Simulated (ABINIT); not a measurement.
# InAg (Pm-3m) in ABINIT: settings compared

Aim: see how the results for InAg move with the level of theory and the settings. Levels: LDA, PBEsol. Tasks: single point.

Program: ABINIT 10.8.3 (patched build). These are calculated values, not measurements. Logs are shortened: lines on timing, memory, paths and dates and some standing lists are left out, and cuts for length are marked. The log counts tension as positive stress, the text compression.

## (1) The crystal as given

The structure is cubic, space group Pm-3m (No. 221). The conventional cell has a = 3.465 Å, b = 3.465 Å, c = 3.465 Å, α = 90.00°, β = 90.00°, γ = 90.00°. In (site symmetry m-3m) is surrounded by 8 Ag at 3.00 Å. Around Ag (site symmetry m-3m) lie 8 In at 3.00 Å.

The cell comes from a database or a generator and needn't be the stable form of this composition.

## (2) Single point, LDA

Input file run.abi:

```
# Pseudopotentials
pp_dirpath "./"
pseudos "In.hgh, Ag.hgh"

# Structure
acell 3*1.0
rprim
     6.5475016471     0.0000000000     0.0000000000
     0.0000000000     6.5475016471     0.0000000000
     0.0000000000     0.0000000000     6.5475016471
ntypat 2
znucl 49 47
natom 2
typat 1 2
xred
     0.5000000000     0.5000000000     0.5000000000
     0.0000000000     0.0000000000     0.0000000000

# Plane-wave basis
ecut 15.0

# k points
kptopt 1
ngkpt 6 6 6
nshiftk 1
shiftk 0.0 0.0 0.0

# Exchange and correlation
ixc 7

# Bands and occupations
nband 6
occopt 3
tsmear 0.00183747

# SCF cycle
nstep 100
tolvrs 1.0e-10

# Output
iomode 3
prtwf 0
prteig 0
prtebands 0
enunit 1
prtvol 2
prtden 1
prtvha 1
prtvclmb 1
prtpot 1
prtelf 1
```

Potentials or basis: HGH LDA.

Command:

```sh
abinit run.abi > log 2>&1
```

run.abo:

```text
.Version 10.8.3 of ABINIT
 Symmetries : space group Pm -3 m (#221); Bravais cP (primitive cubic)
================================================================================
 Values of the parameters that define the memory need of the present run
     intxc =       0    ionmov =       0      iscf =       7    lmnmax =       6
     lnmax =       6     mgfft =      24  mpssoang =       3    mqgrid =    3001
     natom =       2  nloc_mem =       1    nspden =       1   nspinor =       1
    nsppol =       1      nsym =      48    n1xccc =       0    ntypat =       2
    occopt =       3   xclevel =       1
       mpw =         792          nfft =       13824          nkpt =          20
================================================================================
================================================================================

--------------------------------------------------------------------------------
------------- Echo of variables that govern the present computation ------------
--------------------------------------------------------------------------------
 -outvars: echo values of preprocessed input variables --------
            acell      1.0000000000E+00  1.0000000000E+00  1.0000000000E+00 Bohr
              amu      1.14820000E+02  1.07868200E+02
             ecut      1.50000000E+01 Hartree
           enunit           1
              ixc           7
         kptrlatt        6    0    0      0    6    0      0    0    6
          kptrlen      3.92850099E+01
            natom           2
            nband           6
            ngfft          24      24      24
             nkpt          20
            nstep         100
             nsym          48
           ntypat           2
           occopt           3
        prtebands           0
           prteig           0
           prtelf           1
           prtpot           1
         prtvclmb           1
           prtvha           1
           prtvol           2
            prtwf           0
            rprim      6.5475016471E+00  0.0000000000E+00  0.0000000000E+00
                       0.0000000000E+00  6.5475016471E+00  0.0000000000E+00
                       0.0000000000E+00  0.0000000000E+00  6.5475016471E+00
          spgroup         221
           tolvrs      1.00000000E-10
           tsmear      1.83747000E-03 Hartree
            typat      1  2
           xangst      1.7323943288E+00  1.7323943288E+00  1.7323943288E+00
                       0.0000000000E+00  0.0000000000E+00  0.0000000000E+00
            xcart      3.2737508235E+00  3.2737508235E+00  3.2737508235E+00
                       0.0000000000E+00  0.0000000000E+00  0.0000000000E+00
             xred      5.0000000000E-01  5.0000000000E-01  5.0000000000E-01
                       0.0000000000E+00  0.0000000000E+00  0.0000000000E+00
            znucl       49.00000   47.00000

================================================================================

 chkinp: Checking input parameters for consistency.

================================================================================
== DATASET  1 ==================================================================

--- !DatasetInfo
iteration_state: {dtset: 1, }
dimensions: {natom: 2, nkpt: 20, mband: 6, nsppol: 1, nspinor: 1, nspden: 1, mpw: 792, }
cutoff_energies: {ecut:  15.0, pawecutdg:  -1.0, }
electrons: {nelect:   4.00000000E+00, charge:   0.00000000E+00, occopt:   3.00000000E+00, tsmear:   1.83747000E-03, }
meta: {optdriver: 0, ionmov: 0, optcell: 0, iscf: 7, paral_kgb: 0, }
...

 Exchange-correlation functional for the present dataset will be:
  LDA: Perdew-Wang 92 LSD fit to Ceperley-Alder data - ixc=7
  J.P.Perdew and Y.Wang, PRB 45, 13244 (1992)

 Real(R)+Recip(G) space primitive vectors, cartesian coordinates (Bohr,Bohr^-1):
 R(1)=  6.5475016  0.0000000  0.0000000  G(1)=  0.1527300  0.0000000  0.0000000
 R(2)=  0.0000000  6.5475016  0.0000000  G(2)=  0.0000000  0.1527300  0.0000000
 R(3)=  0.0000000  0.0000000  6.5475016  G(3)=  0.0000000  0.0000000  0.1527300
 Unit cell volume ucvol=  2.8068994E+02 bohr^3
 Angles (23,13,12)=  9.00000000E+01  9.00000000E+01  9.00000000E+01 degrees

 getcut: wavevector=  0.0000  0.0000  0.0000  ngfft=  24  24  24
         ecut(hartree)=     15.000   => boxcut(ratio)=   2.10245

--- Pseudopotential description ------------------------------------------------
- pspini: atom type   1  psp file is ./In.hgh
    3    1    2    0      2001   0.00000      pspcod,pspxc,lmax,lloc,mmax,r2well

 pspatm : COMMENT -
  the projectors are not normalized,
  so that the KB energies are not consistent with
[... 119 lines left out ...]
  7.52E-16 3.13E-17 1.13E-15 6.57E-16 1.54E-15 3.42E-06
   0.5000  0.3333  0.1667    1  1.32988E-15 kpt; spin; max resid(k); each band:
  9.78E-17 1.33E-15 3.17E-16 9.83E-16 3.88E-16 1.28E-15
   0.5000  0.5000  0.1667    1  3.43343E-14 kpt; spin; max resid(k); each band:
  3.38E-16 1.66E-16 1.81E-16 5.33E-17 3.61E-16 3.43E-14
   0.3333  0.3333  0.3333    1  4.09620E-09 kpt; spin; max resid(k); each band:
  8.29E-16 1.18E-16 2.43E-16 7.01E-16 4.10E-09 2.54E-16
   0.5000  0.3333  0.3333    1  1.29533E-15 kpt; spin; max resid(k); each band:
  1.54E-16 1.24E-15 1.84E-16 2.38E-18 1.30E-15 5.44E-17
   0.5000  0.5000  0.3333    1  6.37403E-16 kpt; spin; max resid(k); each band:
  4.33E-16 1.87E-16 9.71E-17 8.80E-17 4.42E-16 6.37E-16
   0.5000  0.5000  0.5000    1  1.08928E-15 kpt; spin; max resid(k); each band:
  6.49E-18 3.33E-17 1.06E-17 8.16E-18 5.96E-17 1.09E-15
 reduced coordinates (array xred) for    2 atoms
       0.500000000000      0.500000000000      0.500000000000
       0.000000000000      0.000000000000      0.000000000000
 rms dE/dt=  0.0000E+00; max dE/dt=  0.0000E+00; dE/dt below (all hartree)
    1       0.000000000000      0.000000000000      0.000000000000
    2       0.000000000000      0.000000000000      0.000000000000

 cartesian coordinates (angstrom) at end:
    1      1.73239432882231     1.73239432882231     1.73239432882231
    2      0.00000000000000     0.00000000000000     0.00000000000000

 cartesian forces (hartree/bohr) at end:
    1     -0.00000000000000    -0.00000000000000    -0.00000000000000
    2     -0.00000000000000    -0.00000000000000    -0.00000000000000
 frms,max,avg= 0.0000000E+00 0.0000000E+00   0.000E+00  0.000E+00  0.000E+00 h/b

 cartesian forces (eV/Angstrom) at end:
    1     -0.00000000000000    -0.00000000000000    -0.00000000000000
    2     -0.00000000000000    -0.00000000000000    -0.00000000000000
 frms,max,avg= 0.0000000E+00 0.0000000E+00   0.000E+00  0.000E+00  0.000E+00 e/A
 length scales=  1.000000000000  1.000000000000  1.000000000000 bohr
              =  0.529177210544  0.529177210544  0.529177210544 angstroms
 Fermi (or HOMO) energy (eV) =   1.00279   Average Vxc (eV)=  -7.63532
 Eigenvalues (   eV  ) for nkpt=  20  k points:
 kpt#   1, nband=  6, wtk=  0.00463, kpt=  0.0000  0.0000  0.0000 (reduced coord)
  -7.86158    5.56899    5.56899    5.56899    8.35605    8.72163
 kpt#   2, nband=  6, wtk=  0.02778, kpt=  0.1667  0.0000  0.0000 (reduced coord)
  -7.56777    2.34861    6.00220    6.00220    8.77871    9.03721
 kpt#   3, nband=  6, wtk=  0.02778, kpt=  0.3333  0.0000  0.0000 (reduced coord)
  -6.62227   -1.35290    7.18450    7.18450    9.70833    9.98811
 kpt#   4, nband=  6, wtk=  0.01389, kpt=  0.5000  0.0000  0.0000 (reduced coord)
  -5.45673   -3.52828    8.26581    8.26581   10.91333   10.91334
 kpt#   5, nband=  6, wtk=  0.05556, kpt=  0.1667  0.1667  0.0000 (reduced coord)
  -7.24888    2.71161    2.83788    6.42648    9.21630   11.82719
 kpt#   6, nband=  6, wtk=  0.11111, kpt=  0.3333  0.1667  0.0000 (reduced coord)
  -6.23812   -0.94308    4.00093    7.58662    9.10787   10.15916
 kpt#   7, nband=  6, wtk=  0.05556, kpt=  0.5000  0.1667  0.0000 (reduced coord)
  -4.97593   -3.19108    5.32015    7.16216    8.65159   11.23979
 kpt#   8, nband=  6, wtk=  0.05556, kpt=  0.3333  0.3333  0.0000 (reduced coord)
  -5.06810   -0.05357    0.64520    5.74211    8.68661   11.07967
 kpt#   9, nband=  6, wtk=  0.05556, kpt=  0.5000  0.3333  0.0000 (reduced coord)
[... 8 lines left out ...]
  -4.50057   -2.82708    5.62320    5.80577    7.48803    7.57505
 kpt#  14, nband=  6, wtk=  0.11111, kpt=  0.3333  0.3333  0.1667 (reduced coord)
  -4.64586    0.45542    0.99382    5.57042    6.12193   10.33018
 kpt#  15, nband=  6, wtk=  0.11111, kpt=  0.5000  0.3333  0.1667 (reduced coord)
  -3.11064   -1.73203    2.15293    3.98856    6.83189    8.61045
 kpt#  16, nband=  6, wtk=  0.02778, kpt=  0.5000  0.5000  0.1667 (reduced coord)
  -1.15448   -0.54796   -0.54796    1.91893    7.98999    9.93921
 kpt#  17, nband=  6, wtk=  0.03704, kpt=  0.3333  0.3333  0.3333 (reduced coord)
  -3.38641    1.88416    1.88416    2.13717    7.02069    7.34714
 kpt#  18, nband=  6, wtk=  0.05556, kpt=  0.5000  0.3333  0.3333 (reduced coord)
  -1.78954   -0.46508    3.29834    3.44317    5.09118    5.18670
 kpt#  19, nband=  6, wtk=  0.02778, kpt=  0.5000  0.5000  0.3333 (reduced coord)
  -0.10586    0.94983    0.94983    2.94327    4.69327    6.57470
 kpt#  20, nband=  6, wtk=  0.00463, kpt=  0.5000  0.5000  0.5000 (reduced coord)
   1.18522    2.59634    2.59634    2.59634    4.32866    4.32866
 Total charge density [el/Bohr^3]
)     Maximum=    2.3019E-02  at reduced coord.    0.6667    0.6667    0.6667
)Next maximum=    2.3019E-02  at reduced coord.    0.3333    0.6667    0.6667
)     Minimum=    1.5070E-05  at reduced coord.    0.5000    0.5000    0.5000
)Next minimum=    6.7956E-05  at reduced coord.    0.5000    0.5000    0.4583
   Integrated=    4.0000E+00

--- !EnergyTerms
iteration_state     : {dtset: 1, }
comment             : Components of total free energy in Hartree
kinetic             :  8.52199686539353E-01
hartree             :  2.85210641726368E-02
xc                  : -8.96095640410139E-01
Ewald energy        : -2.53414144841588E+00
psp_core            :  1.37323017122289E-01
local_psp           :  2.03221286275363E-02
non_local_psp       : -1.63992598611850E-01
internal            : -2.55586379097605E+00
'-kT*entropy'       : -4.01247945152385E-04
total_energy        : -2.55626503892121E+00
total_energy_eV     : -6.95595153211826E+01
band_energy         : -4.01011860033301E-01
...

 Cartesian components of stress tensor (hartree/bohr^3)
  sigma(1 1)=  1.04205114E-03  sigma(3 2)=  0.00000000E+00
  sigma(2 2)=  1.04205114E-03  sigma(3 1)=  0.00000000E+00
  sigma(3 3)=  1.04205114E-03  sigma(2 1)=  0.00000000E+00

-Cartesian components of stress tensor (GPa)         [Pressure= -3.0658E+01 GPa]
- sigma(1 1)=  3.06582031E+01  sigma(3 2)=  0.00000000E+00
- sigma(2 2)=  3.06582031E+01  sigma(3 1)=  0.00000000E+00
- sigma(3 3)=  3.06582031E+01  sigma(2 1)=  0.00000000E+00

== END DATASET(S) ==============================================================
================================================================================

 -outvars: echo values of variables after computation  --------
            acell      1.0000000000E+00  1.0000000000E+00  1.0000000000E+00 Bohr
           etotal     -2.5562650389E+00
            fcart     -0.0000000000E+00 -0.0000000000E+00 -0.0000000000E+00
                      -0.0000000000E+00 -0.0000000000E+00 -0.0000000000E+00
            rprim      6.5475016471E+00  0.0000000000E+00  0.0000000000E+00
                       0.0000000000E+00  6.5475016471E+00  0.0000000000E+00
                       0.0000000000E+00  0.0000000000E+00  6.5475016471E+00
           strten      1.0420511414E-03  1.0420511414E-03  1.0420511414E-03
                       0.0000000000E+00  0.0000000000E+00  0.0000000000E+00
           xangst      1.7323943288E+00  1.7323943288E+00  1.7323943288E+00
                       0.0000000000E+00  0.0000000000E+00  0.0000000000E+00
             xred      5.0000000000E-01  5.0000000000E-01  5.0000000000E-01
                       0.0000000000E+00  0.0000000000E+00  0.0000000000E+00
 Calculation completed.
```

Wall time 3.7 s (1 thread of Intel Xeon Platinum 8375C at 2.90GHz (Ice Lake), shared host); peak memory 0.06 GiB.

Results:

| Item | Value |
| --- | --- |
| Free energy | -69.5595 eV |
| Pressure | -30.7 GPa |
| Band gap on the k mesh | none (metal or under the smearing width) |
| Valence electrons inside the program's atomic spheres | In 0.60; Ag 0.23 |

Caveat: the pressure on the cell as given is tens of GPa; HGH potentials are hard and often keep d shells in the core, so these values are rough.

## (3) Single point, PBEsol

Input file run.abi:

```
pp_dirpath "./"
pseudos "In.upf, Ag.upf"

acell 3.46478866 3.46478866 3.46478866 Angstrom
rprim
     1.0000000000     0.0000000000     0.0000000000
     0.0000000000     1.0000000000     0.0000000000
     0.0000000000     0.0000000000     1.0000000000
ntypat 2
znucl 49 47
natom 2
typat 1 2
xred
     0.5000000000     0.5000000000     0.5000000000
     0.0000000000     0.0000000000     0.0000000000

ecut 37.0

kptopt 1
ngkpt 6 6 6
nshiftk 1
shiftk 0.0 0.0 0.0

ixc -116133

nband 20
occopt 3
tsmear 0.00183747

nstep 100
tolvrs 1.0e-10

iomode 3
prtwf 0
prtden 0
prteig 0
prtebands 0
```

Potentials or basis: PseudoDojo NC SR PBEsol v0.4.1 standard.

Command:

```sh
mpirun --bind-to none -np 4 abinit run.abi > log 2>&1
```

Run time: 6.8 s. Hardware: 4 MPI ranks of AMD EPYC 9R45 (Zen 5), shared host; peak memory 0.28 GiB.

It converged, with:

- Free energy: -6018.9806 eV
- Pressure: -2.9 GPa
- Band gap on the k mesh: none (metal or under the smearing width)
- Valence electrons inside the program's atomic spheres: In 9.87; Ag 16.29

Levels at points of the mesh, in eV from the Fermi level:
| k point | band 14 | band 15 | band 16 | band 17 | band 18 | band 19 |
| --- | --- | --- | --- | --- | --- | --- |
| (0.00, 0.00, 0.00) | -4.53 | -4.53 | 3.17 | 3.17 | 3.17 | 6.11 |
| (0.50, 0.00, 0.00) | -5.02 | -4.56 | -3.40 | 7.21 | 7.21 | 8.58 |
| (0.50, 0.50, 0.00) | -4.20 | -2.48 | -2.48 | -1.16 | 0.32 | 7.81 |
| (0.50, 0.50, 0.50) | -4.18 | -1.20 | 2.32 | 2.32 | 2.33 | 2.56 |
